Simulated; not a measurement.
# TiAl3: energy landscapes

Aim: for TiAl3, map the energy of atom 1 (Ti) over a plane and see what random moves of the atoms cost.

Computed with an electronic-structure code (DFT PBEsol, scalar-relativistic, plane waves, PAW, unless a step's input says otherwise).

1 further run of the same task is left out (set aside as unsound or not needed). Runs told in other sessions of the task aren't counted.

## Step 1: The system as given

The structure is cubic, space group Pm-3m (No. 221). The conventional cell has a = 3.948 Å, b = 3.948 Å, c = 3.948 Å, α = 90.00°, β = 90.00°, γ = 90.00°. Ti (site symmetry m-3m) has 12 Al at 2.79 Å in its first shell of neighbours. Around Al (site symmetry 4/mmm) lie 4 Ti at 2.79 Å and 8 Al at 2.79 Å.

As a file:

```
Ti Al
1.0
     3.94834    0.00000    0.00000
     0.00000    3.94834    0.00000
     0.00000    0.00000    3.94834
Ti Al
1 3
Direct
  0.00000 0.00000 0.00000
  0.50000 0.50000 0.00000
  0.50000 0.00000 0.50000
  0.00000 0.50000 0.50000
```

It goes back to an entry of the Materials Project, which need not be the stable form.

It is the result of an earlier relaxation at this level (volume 15.39 Å³/atom; gap on the mesh: none (metal)).

## Step 2: The reference cell

Reference values: F = -4049.0619 eV; pressure 0.04 GPa; largest force 0.000 eV/Å; gap on the mesh none (metal). It was computed beforehand with the settings of the runs below.

## Step 3: Setting up an energy map of one atom

Atom 1 (Ti) is moved by p along (1.000, 0.000, 0.000) and q along (0.000, 1.000, 0.000) (Å), all else fixed; its images in the other cells move with it. Points alike by symmetry are run once.

## Step 4: Point p = -0.600, q = -0.600

input.yaml reads:

```yaml
crystal:
  lattice:
    - [3.9483448101, 0.0, 0.0]
    - [0.0, 3.9483448101, 0.0]
    - [0.0, 0.0, 3.9483448101]
  atoms:
    - { symbol: Ti, position: [-0.1519624118, -0.1519624118, 0.0] }
    - { symbol: Al, position: [0.5, 0.5, 0.0] }
    - { symbol: Al, position: [0.5, 0.0, 0.5] }
    - { symbol: Al, position: [0.0, 0.5, 0.5] }
basis:
  ecutwfc: 420
kpoints:
  mp_grid: { grid: [12, 12, 12] }
hamiltonian:
  xc: pbesol
scf:
  occupations: { method: gaussian, width: 0.15 }
output:
  forces: true
  stress: true
  eigenvalues: true
```

Launch:

```
dft run input.yaml --threads 2 --pin off --max-ram 5120MiB --backend cpu --events-out ev --progress --plain --runs-dir out
```

The program printed (excerpt; [...] marks lines left out):

```text
Warning: RAYON_NUM_THREADS=2 ignored (pool sized by the plan → 2); use --threads N
[...]
Pseudopotentials: kind: paw
Pseudopotential: Ti, paw, valence charge 12, recommended cutoff 420 eV (normal), Ti.paw
Pseudopotential: Al, paw, valence charge 3, recommended cutoff 420 eV (normal), Al.paw
Functional definition: PBEsol
[...]
Crystal: 4 atoms, lattice volume = 61.552 Å³
Basis set: ecut = 420 eV, 1213 PW (Γ), exchange–correlation on 54×54×54 points (8 copies of the dense FFT grid, shifted against one another)
Bands: 15, of which v1, the nominal top of the filled ones, is band 11 counted from 1 (10 counted from 0)
Symmetry: 4 space group operations
Space group: Amm2 (ITA 38), of the structure as read, at distance tolerance 3.9e-5 Å
k-points: 301 of 1728 (time reversal used)
[...]
SCF iter   1: F=—  HF=-4044.620045 eV  |F-HF|=—  |Δ(HF+E_count)|=         —  Δρ=6.20e-3  dr2=1.96e-2  ethr=1.77e-3  ⟨swp⟩=5.5  Hψ=25303  notcnv=0
[...]
SCF iter   6: F=-4044.617204 eV  HF=-4044.617204 eV  |F-HF|=2.63e-8  |Δ(HF+E_count)|=   1.64e-7  Δρ=7.35e-6  dr2=4.28e-8  ethr=4.76e-10  ⟨swp⟩=5.0  Hψ=20629  notcnv=0
[...]
SCF converged after 6 iterations
Free energy (F): -4044.617204 eV
[...]
E sigma→0 (E₀):  -4044.602619 eV
Entropy (-TS):   -0.029171 eV (-7.293 meV/atom)
Fermi energy:    10.056467 eV
[...]
--- Forces (eV/Å), atoms counted from 1 ---
  atom   1  Ti     9.44719622     9.44719622     0.00000000
  atom   2  Al    -7.26932228    -7.26932228     0.00000000
  atom   3  Al    -2.01994881    -0.15792221     0.00000000
  atom   4  Al    -0.15792221    -2.01994881     0.00000000
[...]
--- Stress (GPa, compression-positive) ---
       27.300673      22.231309       0.000000
       22.231309      27.300673       0.000000
        0.000000       0.000000      15.185797
  P = ⅓ Tr σ = 23.2624 GPa (232.624 kbar)
--- Band table (eV; the first three rows and the last of 301) ---
  k-point 0: bands = ["-45.9143", "-22.6467", "-22.3628", "-22.3346", "-0.3337", "6.7505", "6.8924", "8.0916", "8.8678", "8.9627", "10.1224", "10.4584", "10.7266", "11.0763", "13.5214"]
[...]
```

Wall time 11 s (2 threads of Arm Neoverse V2, shared host); peak memory 0.57 GiB.

## Step 5: Point p = -0.600, q = 0.000

input.yaml: that of step 4 with these lines changed.

```diff
@@ -6,3 +6,3 @@
   atoms:
-    - { symbol: Ti, position: [-0.1519624118, -0.1519624118, 0.0] }
+    - { symbol: Ti, position: [-0.1519624118, 0.0, 0.0] }
     - { symbol: Al, position: [0.5, 0.5, 0.0] }
@@ -22 +22,5 @@
   eigenvalues: true
+  write_density: true
+  write_potential: true
+  elf: true
+  volumetric_format: npy
```

Launch:

```
dft run input.yaml --threads 2 --pin off --max-ram 5120MiB --backend cpu --events-out ev --progress --plain --runs-dir out
```

The program printed (excerpt; [...] marks lines left out):

```text
[...]
SCF converged after 6 iterations
Free energy (F): -4047.334364 eV
[...]
E sigma→0 (E₀):  -4047.323365 eV
Entropy (-TS):   -0.021999 eV (-5.500 meV/atom)
Fermi energy:    10.248256 eV
[...]
--- Forces (eV/Å), atoms counted from 1 ---
  atom   1  Ti     5.97603411    -0.00000000     0.00000000
  atom   2  Al    -2.65398407     0.00000000     0.00000000
  atom   3  Al    -2.65398407     0.00000000     0.00000000
  atom   4  Al    -0.66811042    -0.00000000     0.00000000
[...]
--- Stress (GPa, compression-positive) ---
       12.083259      -0.000000       0.000000
       -0.000000      10.751329       0.000000
        0.000000       0.000000      10.751329
  P = ⅓ Tr σ = 11.1953 GPa (111.953 kbar)
--- Band table (eV; the first three rows and the last of 196) ---
  k-point 0: bands = ["-46.0383", "-22.5187", "-22.5187", "-22.4901", "-0.3659", "7.0687", "7.0730", "8.1893", "8.1893", "8.9803", "10.4799", "10.6259", "10.6259", "11.0629", "13.8791"]
[...]
```

It took 10 s on 2 threads of Arm Neoverse V2, shared host; peak memory 0.48 GiB.

Density in a lattice plane of the grid's cell (edges 3.95 and 3.95 Å, at 0.000 of the third edge), which holds Ti and Al.

Ten even steps from ' ' (0.07 e/Å³) to '@' (10.12 e/Å³):
```
::..                            ..--**%%@@@@%%++
..                              ..::==******++--
                                  ....::----::..
                                                
                                                
                                                
                                                
                                                
                                                
                                                
                                                
                                                
                                                
                                                
                                                
                                                
                                  ....::----::..
..                              ..::==******++--
::..                            ..--**%%@@@@%%++
--..                            ..==##@@@@@@%%**
```
Columns run along the first of these edges and rows up along the second, over one cell in 24 and 20 even steps from the bottom left corner. Atoms in the plane (fractional): Ti at (0.85, 0.00), Al at (0.50, 0.50).

ELF in the same plane.

Values, 12 rows by 12 columns:
```
0.60 0.16 0.07 0.22 0.37 0.39 0.26 0.12 0.36 0.61 0.36 0.52
0.34 0.11 0.14 0.32 0.48 0.56 0.52 0.31 0.25 0.44 0.50 0.52
0.09 0.14 0.27 0.42 0.55 0.64 0.67 0.58 0.35 0.16 0.11 0.10
0.20 0.28 0.39 0.47 0.44 0.31 0.27 0.39 0.50 0.39 0.23 0.17
0.36 0.39 0.45 0.48 0.21 0.03 0.07 0.06 0.35 0.59 0.51 0.40
0.42 0.43 0.48 0.47 0.13 0.09 0.19 0.07 0.25 0.65 0.61 0.50
0.36 0.39 0.45 0.48 0.21 0.03 0.07 0.06 0.35 0.59 0.51 0.40
0.20 0.28 0.39 0.47 0.44 0.31 0.27 0.39 0.50 0.39 0.23 0.17
0.09 0.14 0.27 0.42 0.55 0.64 0.67 0.58 0.35 0.16 0.11 0.10
0.34 0.11 0.14 0.32 0.48 0.56 0.52 0.31 0.25 0.44 0.50 0.52
0.60 0.16 0.07 0.22 0.37 0.39 0.26 0.12 0.36 0.61 0.36 0.52
0.59 0.18 0.05 0.17 0.32 0.31 0.15 0.08 0.39 0.46 0.03 0.20
```
Columns run along the first of these edges and rows up along the second, over one cell in 12 and 12 even steps from the bottom left corner. Atoms in the plane (fractional): Ti at (0.85, 0.00), Al at (0.50, 0.50).

Both are smooth fields of the valence electrons: close to the nuclei they are not physical.

The highest ELF values outside the cores: 0.77 on the Al–Al line, 1.3 Å from Al.

## Step 6: At p = -0.600, q = -0.300

input.yaml: that of step 5 with these lines changed.

```diff
@@ -6,3 +6,3 @@
   atoms:
-    - { symbol: Ti, position: [-0.1519624118, 0.0, 0.0] }
+    - { symbol: Ti, position: [-0.1519624118, -0.0759812059, 0.0] }
     - { symbol: Al, position: [0.5, 0.5, 0.0] }
@@ -22,5 +22 @@
   eigenvalues: true
-  write_density: true
-  write_potential: true
-  elf: true
-  volumetric_format: npy
```

Launch:

```
dft run input.yaml --threads 2 --pin off --max-ram 5120MiB --backend cpu --events-out ev --progress --plain --runs-dir out
```

The program printed (excerpt; [...] marks lines left out):

```text
Warning: RAYON_NUM_THREADS=2 ignored (pool sized by the plan → 2); use --threads N
[...]
[... 4 set-up lines as earlier in the session ...]
[...]
Crystal: 4 atoms, lattice volume = 61.552 Å³
Basis set: ecut = 420 eV, 1213 PW (Γ), exchange–correlation on 54×54×54 points (8 copies of the dense FFT grid, shifted against one another)
Bands: 15, of which v1, the nominal top of the filled ones, is band 11 counted from 1 (10 counted from 0)
Symmetry: 2 space group operations
Space group: Pm (ITA 6), of the structure as read, at distance tolerance 3.9e-5 Å
k-points: 518 of 1728 (time reversal used)
[...]
SCF iter   6: F=-4046.682794 eV  HF=-4046.682794 eV  |F-HF|=1.08e-8  |Δ(HF+E_count)|=   4.94e-8  Δρ=5.09e-6  dr2=1.87e-8  ethr=4.76e-10  ⟨swp⟩=4.1  Hψ=24640  notcnv=0
[...]
SCF converged after 6 iterations
Free energy (F): -4046.682794 eV
[...]
E sigma→0 (E₀):  -4046.670000 eV
Entropy (-TS):   -0.025588 eV (-6.397 meV/atom)
Fermi energy:    10.188329 eV
[...]
--- Forces (eV/Å), atoms counted from 1 ---
  atom   1  Ti     6.77995791     4.41799553     0.00000000
  atom   2  Al    -3.73856237    -3.43823978     0.00000000
  atom   3  Al    -2.49449512    -0.02600887     0.00000000
  atom   4  Al    -0.54694053    -0.95374492     0.00000000
[...]
--- Stress (GPa, compression-positive) ---
       15.667196      10.236551       0.000000
       10.236556      15.983465       0.000000
        0.000000       0.000000      11.793585
  P = ⅓ Tr σ = 14.4814 GPa (144.814 kbar)
--- Band table (eV; the first three rows and the last of 518) ---
  k-point 0: bands = ["-45.9885", "-22.5436", "-22.4641", "-22.4228", "-0.3568", "6.9709", "7.0196", "8.1617", "8.3892", "8.9561", "10.3194", "10.5731", "10.7409", "11.0879", "13.8504"]
[...]
```

Run time: 19 s. Hardware: 2 threads of Arm Neoverse V2, shared host; peak memory 0.75 GiB.

## Step 7: At p = -0.300, q = 0.000

input.yaml: that of step 6 with these lines changed.

```diff
@@ -6,3 +6,3 @@
   atoms:
-    - { symbol: Ti, position: [-0.1519624118, -0.0759812059, 0.0] }
+    - { symbol: Ti, position: [-0.0759812059, 0.0, 0.0] }
     - { symbol: Al, position: [0.5, 0.5, 0.0] }
```

Launch:

```
dft run input.yaml --threads 2 --pin off --max-ram 5120MiB --backend cpu --events-out ev --progress --plain --runs-dir out
```

The program printed (excerpt; [...] marks lines left out):

```text
[...]
SCF converged after 6 iterations
Free energy (F): -4048.643129 eV
[...]
E sigma→0 (E₀):  -4048.629830 eV
Entropy (-TS):   -0.026598 eV (-6.649 meV/atom)
Fermi energy:    10.410682 eV
[...]
--- Forces (eV/Å), atoms counted from 1 ---
  atom   1  Ti     2.81604608    -0.00000000     0.00000000
  atom   2  Al    -1.24232123     0.00000000     0.00000000
  atom   3  Al    -1.24232123     0.00000000     0.00000000
  atom   4  Al    -0.33139779     0.00000000     0.00000000
[...]
--- Stress (GPa, compression-positive) ---
        3.675666      -0.000000       0.000000
       -0.000000       2.644008       0.000000
        0.000000       0.000000       2.644008
  P = ⅓ Tr σ = 2.9879 GPa (29.879 kbar)
--- Band table (eV; the first three rows and the last of 196) ---
  k-point 0: bands = ["-46.1639", "-22.5938", "-22.5938", "-22.5905", "-0.3811", "7.2420", "7.2698", "8.2627", "8.2627", "8.5034", "10.5968", "10.6211", "10.6211", "11.1323", "14.3053"]
[...]
```

Run time: 7.6 s. Hardware: 2 threads of Arm Neoverse V2, shared host; peak memory 0.48 GiB.

## Step 8: p = -0.300, q = -0.300

input.yaml: that of step 7 with these lines changed.

```diff
@@ -6,3 +6,3 @@
   atoms:
-    - { symbol: Ti, position: [-0.0759812059, 0.0, 0.0] }
+    - { symbol: Ti, position: [-0.0759812059, -0.0759812059, 0.0] }
     - { symbol: Al, position: [0.5, 0.5, 0.0] }
@@ -22 +22,5 @@
   eigenvalues: true
+  write_density: true
+  write_potential: true
+  elf: true
+  volumetric_format: npy
```

Launch:

```
dft run input.yaml --threads 2 --pin off --max-ram 5120MiB --backend cpu --events-out ev --progress --plain --runs-dir out
```

The program printed (excerpt; [...] marks lines left out):

```text
Warning: RAYON_NUM_THREADS=2 ignored (pool sized by the plan → 2); use --threads N
[...]
[... 4 set-up lines as earlier in the session ...]
[...]
Crystal: 4 atoms, lattice volume = 61.552 Å³
Basis set: ecut = 420 eV, 1213 PW (Γ), exchange–correlation on 54×54×54 points (8 copies of the dense FFT grid, shifted against one another)
Bands: 15, of which v1, the nominal top of the filled ones, is band 11 counted from 1 (10 counted from 0)
[... 2 set-up lines as earlier in the session ...]
k-points: 301 of 1728 (time reversal used)
[...]
SCF iter   6: F=-4048.168551 eV  HF=-4048.168551 eV  |F-HF|=1.13e-9  |Δ(HF+E_count)|=   1.40e-8  Δρ=1.74e-6  dr2=1.92e-9  ethr=3.18e-10  ⟨swp⟩=5.0  Hψ=24758  notcnv=0
[...]
SCF converged after 6 iterations
Free energy (F): -4048.168551 eV
[...]
E sigma→0 (E₀):  -4048.154853 eV
Entropy (-TS):   -0.027397 eV (-6.849 meV/atom)
Fermi energy:    10.345932 eV
[...]
--- Forces (eV/Å), atoms counted from 1 ---
  atom   1  Ti     3.19759439     3.19759439     0.00000000
  atom   2  Al    -1.77085967    -1.77085967     0.00000000
  atom   3  Al    -1.17002947    -0.25670266     0.00000000
  atom   4  Al    -0.25670266    -1.17002947     0.00000000
[...]
--- Stress (GPa, compression-positive) ---
        6.631228       4.782176       0.000000
        4.782176       6.631228       0.000000
        0.000000       0.000000       4.844807
  P = ⅓ Tr σ = 6.0358 GPa (60.358 kbar)
--- Band table (eV; the first three rows and the last of 301) ---
  k-point 0: bands = ["-46.1084", "-22.5807", "-22.5486", "-22.5285", "-0.3749", "7.1566", "7.1909", "8.2306", "8.4050", "8.5265", "10.4698", "10.6070", "10.7241", "11.1284", "14.2089"]
[...]
```

Run time: 16 s. Hardware: 2 threads of Arm Neoverse V2, shared host; peak memory 0.57 GiB.

Axes a, b and c in the maps are those of this run's conventional cell (a, b, c = 3.948, 5.584, 5.584 Å).

Density in a lattice plane of the grid's cell (edges 5.58 and 5.58 Å, at 0.000 of the third edge), which holds Ti and Al.

Ten even steps from '0' (0.06 e/Å³) to '9' (9.90 e/Å³):
```
985200000000000000000258
985200000000000000000258
753100000000000000000135
210000000000000000000001
000000000000000000000000
000000000000000000000000
000000000000000000000000
000000000000000000000000
000000000001210000000000
000000000035753000000000
000000000258985200000000
000000000258985200000000
000000000135753100000000
000000000001210000000000
000000000000000000000000
000000000000000000000000
000000000000000000000000
000000000000000000000000
210000000000000000000001
753000000000000000000035
```
Columns run along the first of these edges and rows up along the second, over one cell in 24 and 20 even steps from the bottom left corner. Atoms in the plane (fractional): Ti at (0.00, 0.92), Ti at (0.50, 0.42), Al at (0.00, 0.50), Al at (0.50, 0.00).

ELF in the same plane.

Ten even steps from '0' (0.04) to '9' (0.61):
```
039831588500100588513893
039831489841014898413893
788411479986468997411488
874102478887778887420147
321124566666666666542112
666666655443334455666666
889998653111111135689998
125998631002320013689952
001588520148984102588510
210378511589898511587301
100588513893039831588500
014898413893039831489841
468997411488788411479986
778887420147874102478887
666666542112321124566666
334455666666666666655443
111135689998889998653111
320013689952125998631002
984102588510001588520148
898511587301210378511589
```
Columns run along the first of these edges and rows up along the second, over one cell in 24 and 20 even steps from the bottom left corner. Atoms in the plane (fractional): Ti at (0.00, 0.92), Ti at (0.50, 0.42), Al at (0.00, 0.50), Al at (0.50, 0.00).

Both are smooth fields of the valence electrons: close to the nuclei they are not physical.

The highest ELF values outside the cores: 0.74 beside Al, off the lines to its neighbours, 1.1 Å from Al; 0.73 on the Al–Al line, 1.2 Å from Al.

## Step 9: All points together

Energy above the undisturbed cell in eV/cell; points alike by symmetry are filled in, and a dash was not computed:

```
 p \ q  -0.600  -0.300  0.000  0.300  0.600
-0.600   4.445   2.379  1.728  2.379  4.445
-0.300   2.379   0.893  0.419  0.893  2.379
 0.000   1.728   0.419  0.000  0.419  1.728
 0.300   2.379   0.893  0.419  0.893  2.379
 0.600   4.445   2.379  1.728  2.379  4.445
```

Pressure in GPa:

```
 p \ q  -0.600  -0.300  0.000  0.300  0.600
-0.600    23.3    14.5   11.2   14.5   23.3
-0.300    14.5     6.0    3.0    6.0   14.5
 0.000    11.2     3.0    0.0    3.0   11.2
 0.300    14.5     6.0    3.0    6.0   14.5
 0.600    23.3    14.5   11.2   14.5   23.3
```

## Step 10: Setting up random displacements

All atoms are moved at random with no net shift, in some cells together with a random strain.

## Step 11: rms move = 0.143 Å

input.yaml reads:

```yaml
crystal:
  lattice:
    - [3.9483448101, 0.0, 0.0]
    - [0.0, 3.9483448101, 0.0]
    - [0.0, 0.0, 3.9483448101]
  atoms:
    - { symbol: Ti, position: [-0.0109952631, -0.0038469353, -0.0060327477] }
    - { symbol: Al, position: [0.5451888481, 0.5009906447, -0.0052270803] }
    - { symbol: Al, position: [0.489083683, 0.0197851906, 0.5341515961] }
    - { symbol: Al, position: [-0.0232772681, 0.4830711, 0.4771082319] }
basis:
  ecutwfc: 420
kpoints:
  mp_grid: { grid: [12, 12, 12] }
hamiltonian:
  xc: pbesol
scf:
  occupations: { method: gaussian, width: 0.15 }
output:
  forces: true
  stress: true
  eigenvalues: true
```

Launch:

```
dft run input.yaml --threads 2 --pin off --max-ram 5120MiB --backend cpu --events-out ev --progress --plain --runs-dir out
```

The program printed (excerpt; [...] marks lines left out):

```text
Warning: RAYON_NUM_THREADS=2 ignored (pool sized by the plan → 2); use --threads N
[...]
[... 4 set-up lines as earlier in the session ...]
[...]
Crystal: 4 atoms, lattice volume = 61.552 Å³
Basis set: ecut = 420 eV, 1213 PW (Γ), exchange–correlation on 54×54×54 points (8 copies of the dense FFT grid, shifted against one another)
Bands: 15, of which v1, the nominal top of the filled ones, is band 11 counted from 1 (10 counted from 0)
Symmetry: 1 space group operations
Space group: P1 (ITA 1), of the structure as read, at distance tolerance 3.9e-5 Å
k-points: 868 of 1728 (time reversal used)
[...]
SCF iter   1: F=—  HF=-4048.678011 eV  |F-HF|=—  |Δ(HF+E_count)|=         —  Δρ=3.12e-3  dr2=6.29e-3  ethr=1.77e-3  ⟨swp⟩=5.3  Hψ=73890  notcnv=0
[...]
SCF iter   6: F=-4048.676038 eV  HF=-4048.676038 eV  |F-HF|=9.01e-10  |Δ(HF+E_count)|=   1.93e-8  Δρ=1.86e-6  dr2=1.77e-9  ethr=3.63e-10  ⟨swp⟩=2.1  Hψ=45190  notcnv=0
[...]
SCF converged after 6 iterations
Free energy (F): -4048.676038 eV
[...]
E sigma→0 (E₀):  -4048.662393 eV
Entropy (-TS):   -0.027290 eV (-6.823 meV/atom)
Fermi energy:    10.442567 eV
[...]
--- Forces (eV/Å), atoms counted from 1 ---
  atom   1  Ti     0.84943800    -0.03593543     0.37258531
  atom   2  Al    -1.79226405     0.13911363     0.15736282
  atom   3  Al    -0.08885663    -0.74053673    -1.16401291
  atom   4  Al     1.03168458     0.63736176     0.63406654
[...]
--- Stress (GPa, compression-positive) ---
        2.942212       0.727612       0.806758
        0.727612       2.441911       0.535974
        0.806758       0.535974       2.616680
  P = ⅓ Tr σ = 2.6669 GPa (26.669 kbar)
--- Band table (eV; the first three rows and the last of 868) ---
  k-point 0: bands = ["-46.2074", "-22.6347", "-22.6281", "-22.6233", "-0.4093", "7.1585", "7.3013", "8.2424", "8.3085", "8.4070", "10.5794", "10.6234", "10.6275", "11.0677", "14.4912"]
[...]
```

Wall time 32 s (2 threads of Arm Neoverse V2, shared host); peak memory 1.1 GiB.

## Step 12: At rms move = 0.214 Å

input.yaml reads:

```yaml
crystal:
  lattice:
    - [4.2000208007, 0.1434187392, 0.0233040374]
    - [0.1434187392, 3.9099549404, -0.1127630062]
    - [0.0233040374, -0.1127630062, 3.844937062]
  atoms:
    - { symbol: Ti, position: [0.0303293196, 0.0190727639, -0.0497106766] }
    - { symbol: Al, position: [0.5002182721, 0.5375806791, 0.0357774841] }
    - { symbol: Al, position: [0.4771584532, -0.0164058325, 0.5443004348] }
    - { symbol: Al, position: [-0.0077060449, 0.4597523895, 0.4696327578] }
basis:
  ecutwfc: 420
kpoints:
  mp_grid: { grid: [12, 12, 12] }
hamiltonian:
  xc: pbesol
scf:
  occupations: { method: gaussian, width: 0.15 }
output:
  forces: true
  stress: true
  eigenvalues: true
```

Launch:

```
dft run input.yaml --threads 2 --pin off --max-ram 5120MiB --backend cpu --events-out ev --progress --plain --runs-dir out
```

The program printed (excerpt; [...] marks lines left out):

```text
[...]
SCF converged after 6 iterations
Free energy (F): -4048.018073 eV
[...]
E sigma→0 (E₀):  -4048.004145 eV
Entropy (-TS):   -0.027856 eV (-6.964 meV/atom)
Fermi energy:    10.004031 eV
[...]
--- Forces (eV/Å), atoms counted from 1 ---
  atom   1  Ti    -1.75931622    -0.85554239     1.95254631
  atom   2  Al     0.33408700    -1.25367890    -1.02827635
  atom   3  Al     1.58899596     0.65575809    -1.40513022
  atom   4  Al    -0.16376661     1.45345490     0.48086249
[...]
--- Stress (GPa, compression-positive) ---
       -0.516314      -4.518732      -4.084042
       -4.518733       3.271197       4.465263
       -4.084038       4.465264       9.943131
  P = ⅓ Tr σ = 4.2327 GPa (42.327 kbar)
--- Band table (eV; the first three rows and the last of 868) ---
  k-point 0: bands = ["-46.5262", "-23.0115", "-22.9420", "-22.9099", "-0.5327", "6.5156", "7.2171", "7.5177", "8.2816", "8.8271", "10.1043", "10.2135", "10.3919", "10.8187", "13.7823"]
[...]
```

Run time: 30 s. Hardware: 2 threads of Arm Neoverse V2, shared host; peak memory 1.1 GiB.

[end of part 1 of 2]
